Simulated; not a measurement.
# MoS2 (001): what the settings of a slab run do, part 2 of 2

How much do vacuum, thickness, mesh, cutoff and the like matter for a slab of MoS2 (001)? Settings are changed run by run, sound or not.

DFT PBEsol, scalar-relativistic, plane waves, PAW. Earlier steps stand in the parts before.

### Step 5. Setting: cutoff 550 eV

input.yaml

```yaml
crystal:
  lattice:
    - [3.1414322171, 0.0, 0.0]
    - [-1.5707161085, 2.7205601043, 0.0]
    - [0.0, 0.0, 36.9864219214]
  atoms:
    - { symbol: S, position: [0.3333333333, 0.6666666667, 0.2027771169] }
    - { symbol: Mo, position: [0.6666666667, 0.3333333333, 0.2449303252] }
    - { symbol: S, position: [0.3333333333, 0.6666666667, 0.2870835335] }
    - { symbol: S, position: [0.6666666667, 0.3333333333, 0.3728235667] }
    - { symbol: Mo, position: [0.3333333333, 0.6666666667, 0.4149767751] }
    - { symbol: S, position: [0.6666666667, 0.3333333333, 0.4571299834] }
    - { symbol: S, position: [0.3333333333, 0.6666666667, 0.5428700166] }
    - { symbol: Mo, position: [0.6666666667, 0.3333333333, 0.5850232249] }
    - { symbol: S, position: [0.3333333333, 0.6666666667, 0.6271764333] }
    - { symbol: S, position: [0.6666666667, 0.3333333333, 0.7129164665] }
    - { symbol: Mo, position: [0.3333333333, 0.6666666667, 0.7550696748] }
    - { symbol: S, position: [0.6666666667, 0.3333333333, 0.7972228831] }
basis:
  ecutwfc: 550
kpoints:
  mp_grid: { grid: [9, 9, 1] }
hamiltonian:
  xc: pbesol
scf:
  occupations: { method: gaussian, width: 0.05 }
output:
  forces: true
  stress: true
  eigenvalues: true
efield:
  axis: 3
  dipole_correction: true
  ramp_width: 0.04
```

The run is started by

```
> dft run input.yaml --threads 1 --pin off --max-ram 2560MiB --backend cpu --events-out ev --progress --plain --runs-dir out
```

The log of the run:

```text
Warning: RAYON_NUM_THREADS=1 ignored (pool sized by the plan → 1); use --threads N
Engine: dft, x86_64-unknown-linux-gnu
Pseudopotentials: kind: paw
Pseudopotential: S, paw, valence charge 6, recommended cutoff 420 eV (normal), S.paw
Pseudopotential: Mo, paw, valence charge 14, recommended cutoff 420 eV (normal), Mo.paw
Functional definition: PBEsol
  exchange = pbesol_x
  correlation = pbesol_c
Crystal: 12 atoms, lattice volume = 316.103 Å³
Basis set: ecut = 550 eV, 9093 PW (Γ), exchange–correlation on 50×50×576 points (8 copies of the dense FFT grid, shifted against one another)
Bands: 64, of which v1, the nominal top of the filled ones, is band 52 counted from 1 (51 counted from 0)
Symmetry: 6 space group operations
k-points: 12 of 81 (time reversal used)
Non-local potential: S, projectors of the file, l = 0: 2, l = 1: 2, l = 2: 2
Non-local potential: Mo, projectors of the file, l = 0: 3, l = 1: 2, l = 2: 2, l = 3: 1
PAW form: soft (Blöchl's): semilocal exchange-correlation on the pseudo side does not see the compensation charge
PAW frozen core: S, regenerated for the run's functional, and the local potential with it (the file was generated under x = pbe(κ = 0.804, μ = 0.2195149727645171), c = pbe(β = 0.06672455060314922))
PAW frozen core: Mo, regenerated for the run's functional, and the local potential with it (the file was generated under x = pbe(κ = 0.804, μ = 0.2195149727645171), c = pbe(β = 0.06672455060314922))
PAW one-centre angular grid: S, 110 points (default); XC on 64 Gauss nodes
PAW one-centre angular grid: Mo, 590 points (default); XC on 64 Gauss nodes
Initial density: superposition of atomic densities (neutral atoms: chi_scale 0, normalization atom), corrected by the library's trained network
Initial wavefunctions: pseudopotential atomic-orbital guess
Functional: x = pbesol(κ = 0.804, μ = 0.12345679012345678), c = pbesol(β = 0.046)
SCF iter   1: F=—  HF=-26680.656269 eV  |F-HF|=—  |Δ(HF+E_count)|=         —  Δρ=5.88e-3  dr2=1.68e-1  ethr=1.77e-3  p=0.000 e·Å  D=2.62e-13 V/Å  ΔV_dip=-0.00 eV  dr2_dipole=2.17e-7  V_vac-E_F(+/−)=4.83/4.83 eV  ⟨swp⟩=7.7  Hψ=3587  notcnv=0
efield: sawtooth ramp at fractional position 0.9800 (placed from the atoms, in the widest stretch of the axis that holds none; the zero of the levels goes with the place), width 0.0400; the density the first Hamiltonian is built on has a dipole p = 0.000 e·Å; the dipole correction subtracts the counter field D = 2.62e-13 V/Å, which shifts the + side's vacuum level by -0.00 eV against the − side's; the planar-averaged density in the ramp window peaks in size at 6.0e-5 e/Å³
preconditioner: auto → Resta (q_TF=auto, 2.267 Å⁻¹)  ε∞=6.1  [insulator: Δε(μ)=1.099 eV  Ē_g=7.824 eV  σ=0.050 eV  W_gap=1.00  n_scr=26 (ndim 8)  ℏωp=17.7 eV  f_vac=0.323  D(μ)=0.00/eV (n_scr^D=0)  ε∞_Penn≈6.1  vacuum switching on, ρ_ref=4.4e-3 e/Å³]
SCF iter   2: F=—  HF=-26680.654544 eV  |F-HF|=—  |Δ(HF+E_count)|=   1.72e-3  Δρ=3.18e-3  dr2=2.53e-2  ethr=1.61e-4  p=0.000 e·Å  D=4.11e-5 V/Å  ΔV_dip=-0.00 eV  dr2_dipole=2.01e-7  V_vac-E_F(+/−)=4.92/4.92 eV  ⟨swp⟩=2.6  Hψ=1327  notcnv=0  defer=51
SCF iter   3: F=—  HF=-26680.656384 eV  |F-HF|=—  |Δ(HF+E_count)|=   1.84e-3  Δρ=1.72e-3  dr2=5.39e-3  ethr=2.43e-5  p=0.000 e·Å  D=5.29e-6 V/Å  ΔV_dip=-0.00 eV  dr2_dipole=2.41e-9  V_vac-E_F(+/−)=4.88/4.88 eV  ⟨swp⟩=2.1  Hψ=1058  notcnv=0  defer=51
SCF iter   4: F=—  HF=-26680.658160 eV  |F-HF|=—  |Δ(HF+E_count)|=   1.78e-3  Δρ=7.79e-4  dr2=2.22e-3  ethr=5.18e-6  p=0.000 e·Å  D=1.01e-5 V/Å  ΔV_dip=-0.00 eV  dr2_dipole=1.60e-8  V_vac-E_F(+/−)=4.85/4.85 eV  ⟨swp⟩=2.2  Hψ=1114  notcnv=0  defer=51
SCF iter   5: F=—  HF=-26680.658387 eV  |F-HF|=—  |Δ(HF+E_count)|=   2.28e-4  Δρ=2.00e-4  dr2=1.32e-4  ethr=2.14e-6  p=0.000 e·Å  D=3.82e-8 V/Å  ΔV_dip=-0.00 eV  dr2_dipole=2.82e-12  V_vac-E_F(+/−)=4.86/4.86 eV  ⟨swp⟩=2.2  Hψ=1008  notcnv=0  defer=51
SCF iter   6: F=—  HF=-26680.658444 eV  |F-HF|=—  |Δ(HF+E_count)|=   5.70e-5  Δρ=4.17e-5  dr2=1.12e-5  ethr=1.27e-7  p=0.000 e·Å  D=1.33e-6 V/Å  ΔV_dip=-0.00 eV  dr2_dipole=2.27e-10  V_vac-E_F(+/−)=4.85/4.85 eV  ⟨swp⟩=2.3  Hψ=1377  notcnv=0  defer=51
SCF iter   7: F=—  HF=-26680.658710 eV  |F-HF|=—  |Δ(HF+E_count)|=   2.66e-4  Δρ=1.41e-5  dr2=2.19e-6  ethr=1.08e-8  p=-0.000 e·Å  D=-1.74e-6 V/Å  ΔV_dip=0.00 eV  dr2_dipole=8.94e-10  V_vac-E_F(+/−)=4.85/4.85 eV  ⟨swp⟩=2.0  Hψ=1108  notcnv=0  defer=51
SCF iter   8: F=—  HF=-26680.658711 eV  |F-HF|=—  |Δ(HF+E_count)|=   6.82e-7  Δρ=1.79e-5  dr2=2.39e-6  ethr=2.10e-9  p=0.000 e·Å  D=3.16e-6 V/Å  ΔV_dip=-0.00 eV  dr2_dipole=2.44e-9  V_vac-E_F(+/−)=4.85/4.85 eV  ⟨swp⟩=2.1  Hψ=1140  notcnv=0  defer=51
SCF iter   9: F=-26680.658710 eV  HF=-26680.658710 eV  |F-HF|=1.86e-8  |Δ(HF+E_count)|=   3.04e-7  Δρ=4.52e-6  dr2=9.51e-8  ethr=9.62e-11  p=0.000 e·Å  D=5.24e-8 V/Å  ΔV_dip=-0.00 eV  dr2_dipole=5.82e-14  V_vac-E_F(+/−)=4.85/4.85 eV  ⟨swp⟩=10.6  Hψ=4206  notcnv=0
SCF 1 converged in 9 iterations: F = -26680.658710 eV  dr2 = 9.51e-8
SCF converged after 9 iterations
Free energy (F): -26680.658710 eV
Harris-Foulkes:  -26680.658710 eV  (|F-HF|=1.86e-8)
Internal energy: -26680.658710 eV  (E = F + TS)
E sigma→0 (E₀):  -26680.658710 eV
Fermi energy:    6.058111 eV
Dipole field:    D = -0.000000 V/Å  (p = -0.000000 e·Å, saw-weighted, corrected)
Work function:   Φ+ = 4.8459 eV   Φ− = 4.8459 eV
Levels:          The Fermi level and band energies are counted from a zero that moves with the ramp; work functions are not
--- Per-component energies (eV) ---
  E_band       = -1173.915691
  E_kinetic    = 2626.567472
  E_local      = -86241.250387  (includes V_loc(G=0)·N_el)
  E_nonlocal   = 805.694746
  E_hartree    = 41936.450870
  E_xc         = -1503.132669
  E_vxc        = -1618.830847  (∫ρ·V_xc dr)
  E_paw        = -17247.670842  (= ΣΔE_a)
  E_vpaw       = -618.964831  (= ΣTr[D̂ρ^β])
  E_aug_tail   = 0.000024  (compensation charges beyond the density's cutoff)
  E_efield     = 0.000000  (sawtooth field / dipole correction)
  E_vefield    = 0.000000  (∫n·V_field dr)
  E_ewald      = 32941.349284
  E_core_change = 1.332792  (= ΣΔE_core)
  E_smearing   = -0.000000  (= −TS)
  E_closure    = -0.000000  (closes the sum)
  Σ components = -26680.658710   (vs F -26680.658710, Δ=0.00e0)
--- Forces (eV/Å), atoms counted from 1 ---
  atom   1  S     -0.00000000     0.00000000     0.02185091
  atom   2  Mo    -0.00000000     0.00000000    -0.02228260
  atom   3  S     -0.00000000     0.00000000     0.00086217
  atom   4  S      0.00000000    -0.00000000     0.00080031
  atom   5  Mo     0.00000000    -0.00000000    -0.00017985
  atom   6  S      0.00000000    -0.00000000    -0.00113331
  atom   7  S     -0.00000000     0.00000000     0.00114038
  atom   8  Mo     0.00000000     0.00000000     0.00018008
  atom   9  S     -0.00000000     0.00000000    -0.00080743
  atom  10  S      0.00000000    -0.00000000    -0.00086817
  atom  11  Mo     0.00000000    -0.00000000     0.02228444
  atom  12  S      0.00000000    -0.00000000    -0.02184492
  max |Σ_I F_I| component: 2.02e-6 eV/Å
--- Stress (GPa, compression-positive) ---
       -0.031051       0.000000      -0.000000
       -0.000000      -0.031051       0.000000
       -0.000000       0.000000      -0.037637
  P = ⅓ Tr σ = -0.0332 GPa (-0.332 kbar)
--- Band table (eV; the first three rows and the last of 12) ---
  k-point 0: bands = ["-55.7708", "-55.7708", "-55.7697", "-55.7696", "-29.9764", "-29.9764", "-29.9752", "-29.9752", "-29.7118", "-29.7118", "-29.7118", "-29.7118", "-29.7103", "-29.7103", "-29.7103", "-29.7103", "-9.3908", "-9.3385", "-9.2734", "-9.2224", "-8.0846", "-7.9879", "-7.8810", "-7.8027", "-1.2261", "-1.0204", "-0.7511", "-0.5209", "2.3090", "2.3112", "2.3112", "2.3148", "2.3148", "2.3190", "2.3190", "2.3197", "2.3197", "2.7386", "3.2997", "3.4591", "3.4591", "3.4691", "3.4691", "3.4794", "3.4794", "3.4853", "3.4853", "3.8771", "4.5489", "4.9563", "5.2772", "5.4676", "7.8088", "7.8088", "7.8146", "7.8146", "7.8235", "7.8235", "7.8275", "7.8275", "8.0407", "8.0407", "8.0777", "8.0777"]
  k-point 1: bands = ["-55.7655", "-55.7655", "-55.7644", "-55.7644", "-29.9661", "-29.9661", "-29.9649", "-29.9649", "-29.7638", "-29.7638", "-29.7623", "-29.7623", "-29.7235", "-29.7235", "-29.7220", "-29.7220", "-9.1971", "-9.1455", "-9.0810", "-9.0303", "-7.9975", "-7.9054", "-7.8043", "-7.7310", "-1.0120", "-0.8110", "-0.5445", "-0.3131", "1.8928", "1.9010", "1.9096", "1.9193", "1.9365", "2.2280", "2.5093", "2.5150", "2.5208", "2.5229", "2.5288", "2.7051", "3.1647", "3.1763", "3.1883", "3.1956", "3.6205", "3.7087", "3.9061", "4.2325", "4.5432", "4.8688", "5.0743", "5.1834", "7.5671", "7.5868", "7.5949", "7.6173", "7.6177", "7.7013", "7.7426", "7.7857", "7.8142", "7.8528", "7.9014", "7.9415"]
  k-point 2: bands = ["-55.7521", "-55.7521", "-55.7510", "-55.7510", "-29.9399", "-29.9399", "-29.9388", "-29.9388", "-29.8936", "-29.8936", "-29.8921", "-29.8921", "-29.7532", "-29.7532", "-29.7517", "-29.7516", "-8.6674", "-8.6190", "-8.5579", "-8.5094", "-7.7597", "-7.6810", "-7.5972", "-7.5378", "-0.5633", "-0.3946", "-0.1682", "0.0289", "1.1136", "1.1181", "1.1340", "1.2369", "1.2751", "1.4621", "1.6160", "1.6988", "2.5694", "2.5829", "2.5980", "2.6079", "3.0247", "3.0368", "3.0487", "3.0555", "3.4507", "3.5799", "3.7840", "4.0084", "4.2536", "4.3396", "4.3796", "4.3892", "6.9162", "7.0674", "7.2739", "7.4116", "7.4554", "7.4882", "7.5084", "7.5495", "7.6870", "7.8547", "7.9916", "8.0838"]
  k-point 11: bands = ["-55.7198", "-55.7198", "-55.7187", "-55.7187", "-30.0373", "-30.0373", "-30.0357", "-30.0357", "-29.9874", "-29.9873", "-29.9858", "-29.9858", "-29.8766", "-29.8766", "-29.8755", "-29.8755", "-6.9866", "-6.9866", "-6.9792", "-6.9792", "-6.9644", "-6.9644", "-6.9527", "-6.9527", "-0.7147", "-0.6815", "-0.6420", "-0.6124", "0.1633", "0.1633", "0.1898", "0.1898", "0.6415", "0.6988", "0.7625", "0.8086", "1.2672", "1.2672", "1.3578", "1.3579", "1.9059", "1.9059", "2.0345", "2.0345", "2.7532", "2.7532", "2.8182", "2.8182", "4.8660", "4.9022", "4.9471", "4.9824", "6.7359", "6.7359", "6.7388", "6.7388", "7.5813", "7.8024", "8.0846", "8.3222", "8.5830", "8.5830", "8.6179", "8.6179"]
```

Run time: 17 s. Hardware: 1 thread of AMD EPYC 9R45 (Zen 5), shared host; peak memory 0.76 GiB.

Read from this run: gap on the mesh 1.19 eV; ionisation potential 5.44 eV; electron affinity 4.25 eV.

### Step 6. Changed: field of -0.3 V/Å along c

Changes to input.yaml since step 5:

```diff
@@ -19,3 +19,3 @@
 basis:
-  ecutwfc: 550
+  ecutwfc: 420
 kpoints:
@@ -26,2 +26,3 @@
   occupations: { method: gaussian, width: 0.05 }
+  max_iter: 67
 output:
@@ -34 +35,2 @@
   ramp_width: 0.04
+  amplitude: -0.3
```

The run is started by

```
> dft run input.yaml --threads 1 --pin off --max-ram 2560MiB --backend cpu --events-out ev --progress --plain --runs-dir out
```

The log of the run, cut to the lines that bear on the results:

```text
Warning: RAYON_NUM_THREADS=1 ignored (pool sized by the plan → 1); use --threads N
[...]
[... 4 set-up lines as earlier in the session ...]
[...]
Crystal: 12 atoms, lattice volume = 316.103 Å³
[...]
  atom   5  Mo    -0.00000000    -0.00000000     0.03073359
  atom   6  S      0.00000000    -0.00000000    -0.01404010
  atom   7  S     -0.00000000     0.00000000    -0.01688809
  atom   8  Mo     0.00000000     0.00000000     0.03110510
[...]
--- Stress (GPa, compression-positive) ---
       -0.007240      -0.000000      -0.000000
       -0.000000      -0.007240       0.000000
       -0.000000       0.000000      -0.019386
  P = ⅓ Tr σ = -0.0113 GPa (-0.113 kbar)
--- Band table (eV; the first three rows and the last of 12) ---
[...]
```

It took 15 s on 1 thread of AMD EPYC 9R45 (Zen 5), shared host; peak memory 0.61 GiB.

### Step 7. Changed: no dipole correction, vacuum of 8 Å

input.yaml

```yaml
crystal:
  lattice:
    - [3.1414322171, 0.0, 0.0]
    - [-1.5707161085, 2.7205601043, 0.0]
    - [0.0, 0.0, 29.9864219214]
  atoms:
    - { symbol: S, position: [0.3333333333, 0.6666666667, 0.1333937077] }
    - { symbol: Mo, position: [0.6666666667, 0.3333333333, 0.1853871183] }
    - { symbol: S, position: [0.3333333333, 0.6666666667, 0.237380529] }
    - { symbol: S, position: [0.6666666667, 0.3333333333, 0.3431356288] }
    - { symbol: Mo, position: [0.3333333333, 0.6666666667, 0.3951290394] }
    - { symbol: S, position: [0.6666666667, 0.3333333333, 0.4471224501] }
    - { symbol: S, position: [0.3333333333, 0.6666666667, 0.5528775499] }
    - { symbol: Mo, position: [0.6666666667, 0.3333333333, 0.6048709606] }
    - { symbol: S, position: [0.3333333333, 0.6666666667, 0.6568643712] }
    - { symbol: S, position: [0.6666666667, 0.3333333333, 0.762619471] }
    - { symbol: Mo, position: [0.3333333333, 0.6666666667, 0.8146128817] }
    - { symbol: S, position: [0.6666666667, 0.3333333333, 0.8666062923] }
basis:
  ecutwfc: 420
kpoints:
  mp_grid: { grid: [9, 9, 1] }
hamiltonian:
  xc: pbesol
scf:
  occupations: { method: gaussian, width: 0.05 }
output:
  forces: true
  stress: true
  eigenvalues: true
```

The run is started by

```
> dft run input.yaml --threads 1 --pin off --max-ram 2560MiB --backend cpu --events-out ev --progress --plain --runs-dir out
```

The log of the run, cut to the lines that bear on the results:

```text
Warning: RAYON_NUM_THREADS=1 ignored (pool sized by the plan → 1); use --threads N
[...]
[... 4 set-up lines as earlier in the session ...]
[...]
Crystal: 12 atoms, lattice volume = 256.278 Å³
[...]
  atom   5  Mo     0.00000000    -0.00000000    -0.00012387
  atom   6  S      0.00000000    -0.00000000    -0.00073494
  atom   7  S     -0.00000000     0.00000000     0.00073494
  atom   8  Mo    -0.00000000     0.00000000     0.00012387
[...]
--- Stress (GPa, compression-positive) ---
       -0.034081       0.000000       0.000000
        0.000000      -0.034081      -0.000000
        0.000000      -0.000000      -0.042350
  P = ⅓ Tr σ = -0.0368 GPa (-0.368 kbar)
--- Band table (eV; the first three rows and the last of 12) ---
[...]
```

Run time: 5.1 s. Hardware: 1 thread of AMD EPYC 9R45 (Zen 5), shared host; peak memory 0.6 GiB.

### Step 8. Changed: k mesh 1×9×1

input.yaml

```yaml
crystal:
  lattice:
    - [3.1414322171, 0.0, 0.0]
    - [-1.5707161085, 2.7205601043, 0.0]
    - [0.0, 0.0, 36.9864219214]
  atoms:
    - { symbol: S, position: [0.3333333333, 0.6666666667, 0.2027771169] }
    - { symbol: Mo, position: [0.6666666667, 0.3333333333, 0.2449303252] }
    - { symbol: S, position: [0.3333333333, 0.6666666667, 0.2870835335] }
    - { symbol: S, position: [0.6666666667, 0.3333333333, 0.3728235667] }
    - { symbol: Mo, position: [0.3333333333, 0.6666666667, 0.4149767751] }
    - { symbol: S, position: [0.6666666667, 0.3333333333, 0.4571299834] }
    - { symbol: S, position: [0.3333333333, 0.6666666667, 0.5428700166] }
    - { symbol: Mo, position: [0.6666666667, 0.3333333333, 0.5850232249] }
    - { symbol: S, position: [0.3333333333, 0.6666666667, 0.6271764333] }
    - { symbol: S, position: [0.6666666667, 0.3333333333, 0.7129164665] }
    - { symbol: Mo, position: [0.3333333333, 0.6666666667, 0.7550696748] }
    - { symbol: S, position: [0.6666666667, 0.3333333333, 0.7972228831] }
basis:
  ecutwfc: 420
kpoints:
  mp_grid: { grid: [1, 9, 1] }
hamiltonian:
  xc: pbesol
scf:
  occupations: { method: gaussian, width: 0.05 }
output:
  forces: true
  stress: true
  eigenvalues: true
efield:
  axis: 3
  dipole_correction: true
  ramp_width: 0.04
```

The run is started by

```
> dft run input.yaml --threads 1 --pin off --max-ram 2560MiB --backend cpu --events-out ev --progress --plain --runs-dir out
```

The log of the run, cut to the lines that bear on the results:

```text
Warning: crystal.symmetry: narrowed to the stabiliser of the k-point mesh — unitary ops 6 → 2; excluded 4 operations that carry a point of the 1×9×1 mesh (shift [0, 0, 0]) off the mesh (the run samples exactly the mesh kpoints.mp_grid names, as under crystal.symmetry.detect: false, and [...]
Warning: RAYON_NUM_THREADS=1 ignored (pool sized by the plan → 1); use --threads N
[...]
[... 3 set-up lines as earlier in the session ...]
[...]
  atom   2  Mo    -0.00000000    -0.24148119    -0.03459957
  atom   3  S      0.00000000     0.13497742    -1.66461628
  atom   4  S     -0.00000000    -0.14610027     1.65898766
  atom   5  Mo     0.00000000     0.23089517    -0.00008681
  atom   6  S     -0.00000000    -0.14600307    -1.65937707
  atom   7  S      0.00000000     0.14600243     1.65937720
  atom   8  Mo    -0.00000000    -0.23089475     0.00008665
[...]
--- Stress (GPa, compression-positive) ---
       14.131061      -0.000000      -0.000000
       -0.000000       0.412093      -0.101181
       -0.000000      -0.101182      -7.104158
  P = ⅓ Tr σ = 2.4797 GPa (24.797 kbar)
--- Band table (eV; the first three rows and the last of 5) ---
[...]
```

It took 5.6 s on 1 thread of AMD EPYC 9R45 (Zen 5), shared host; peak memory 0.56 GiB.

From the log: gap on the mesh 1.31 eV; ionisation potential 5.67 eV; electron affinity 4.37 eV.

### Step 9. Try: no dipole correction, vacuum of 15 Å

Changes to input.yaml since step 8:

```diff
@@ -21,3 +21,3 @@
 kpoints:
-  mp_grid: { grid: [1, 9, 1] }
+  mp_grid: { grid: [9, 9, 1] }
 hamiltonian:
@@ -30,5 +30 @@
   eigenvalues: true
-efield:
-  axis: 3
-  dipole_correction: true
-  ramp_width: 0.04
```

The run is started by

```
> dft run input.yaml --threads 1 --pin off --max-ram 2560MiB --backend cpu --events-out ev --progress --plain --runs-dir out
```

The log of the run, cut to the lines that bear on the results:

```text
Warning: RAYON_NUM_THREADS=1 ignored (pool sized by the plan → 1); use --threads N
[...]
[... 4 set-up lines as earlier in the session ...]
[...]
Crystal: 12 atoms, lattice volume = 316.103 Å³
[...]
  atom   5  Mo    -0.00000000    -0.00000000    -0.00019022
  atom   6  S      0.00000000    -0.00000000    -0.00071494
  atom   7  S     -0.00000000     0.00000000     0.00071494
  atom   8  Mo     0.00000000     0.00000000     0.00019022
[...]
--- Stress (GPa, compression-positive) ---
       -0.027588      -0.000000      -0.000000
       -0.000000      -0.027588       0.000000
       -0.000000       0.000000      -0.034058
  P = ⅓ Tr σ = -0.0297 GPa (-0.297 kbar)
--- Band table (eV; the first three rows and the last of 12) ---
[...]
```

Wall time 6.5 s (1 thread of AMD EPYC 9R45 (Zen 5), shared host); peak memory 0.65 GiB.

### Step 10. Try: field of 1.5 V/Å along c

Changes to input.yaml since step 9:

```diff
@@ -26,2 +26,3 @@
   occupations: { method: gaussian, width: 0.05 }
+  max_iter: 77
 output:
@@ -30 +31,6 @@
   eigenvalues: true
+efield:
+  axis: 3
+  dipole_correction: true
+  ramp_width: 0.04
+  amplitude: 1.5
```

The run is started by

```
> dft run input.yaml --threads 1 --pin off --max-ram 2560MiB --backend cpu --events-out ev --progress --plain --runs-dir out
```

The log of the run, cut to the lines that bear on the results:

```text
Warning: RAYON_NUM_THREADS=1 ignored (pool sized by the plan → 1); use --threads N
[...]
[... 4 set-up lines as earlier in the session ...]
[...]
Crystal: 12 atoms, lattice volume = 316.103 Å³
Basis set: ecut = 420 eV, 6135 PW (Γ), exchange–correlation on 48×48×500 points (8 copies of the dense FFT grid, shifted against one another)
[...]
WARN: efield: at this solve's end the planar-averaged density reaches 4.45e-5 e/Å³ inside the ramp window [0.9530, 0.0906] (bound 1e-5 e/Å³); the window's nearer edge stands 4.15 Å from this solve's nearest atom along the axis. Its free energy, forces, stress, dipole, levels and responses [...]
  atom   2  Mo    -0.00000000     0.00000000    -0.11488483
  atom   3  S     -0.00000000     0.00000000    -0.00370516
  atom   4  S      0.00000000    -0.00000000     0.01954437
  atom   5  Mo    -0.00000000    -0.00000000    -0.05497023
  atom   6  S      0.00000000    -0.00000000     0.03401170
  atom   7  S     -0.00000000     0.00000000     0.02148255
  atom   8  Mo     0.00000000     0.00000000    -0.03971691
[...]
--- Stress (GPa, compression-positive) ---
        0.699462      -0.000000      -0.000000
       -0.000000       0.699462       0.000000
       -0.000000       0.000000       0.328351
  P = ⅓ Tr σ = 0.5758 GPa (5.758 kbar)
--- Band table (eV; the first three rows and the last of 12) ---
[...]
```

Run time: 26 s. Hardware: 1 thread of AMD EPYC 9R45 (Zen 5), shared host; peak memory 0.62 GiB.

### Step 11. What each setting did

What follows sums up all 2 parts.

| change | outcome | SCF cycles | time | ΔE (meV/atom) | Δγ (J/m²) | largest force (eV/Å) |
| --- | --- | --- | --- | --- | --- | --- |
| base run | converged | 10 | 12 s | 0 | 0 | 0.022 |
| field of 4.0 V/Å along c | converged with warnings | 40 | 29 s | -734.5 |  | 0.306 |
| no preconditioner, β = 0.7 | converged | 12 | 13 s | 0.0 | 0.000 | 0.022 |
| n_extra_bands = 0 | refused | 0 | 0.1 s |  |  |  |
| cutoff 550 eV | converged | 9 | 17 s | -0.4 |  | 0.022 |
| field of -0.3 V/Å along c | converged | 12 | 15 s | -3.7 |  | 0.050 |
| no dipole correction, vacuum of 8 Å | converged | 10 | 5.1 s | 0.0 | 0.000 | 0.022 |
| k mesh 1×9×1 | converged with warnings | 12 | 5.6 s | +852.9 | +9.593 | 1.670 |
| no dipole correction, vacuum of 15 Å | converged | 9 | 6.5 s | 0.0 | 0.000 | 0.022 |
| field of 1.5 V/Å along c | converged with warnings | 27 | 26 s | -98.1 |  | 0.115 |

Changes count from the base run, and γ keeps the base's bulk energy; total energies of different functionals are not compared. No result came from: n_extra_bands = 0. The surface energy moves most with k mesh 1×9×1 (+9.593 J/m²). A run that converges on a poor setting still gives a wrong number; convergence of the SCF says nothing on that.
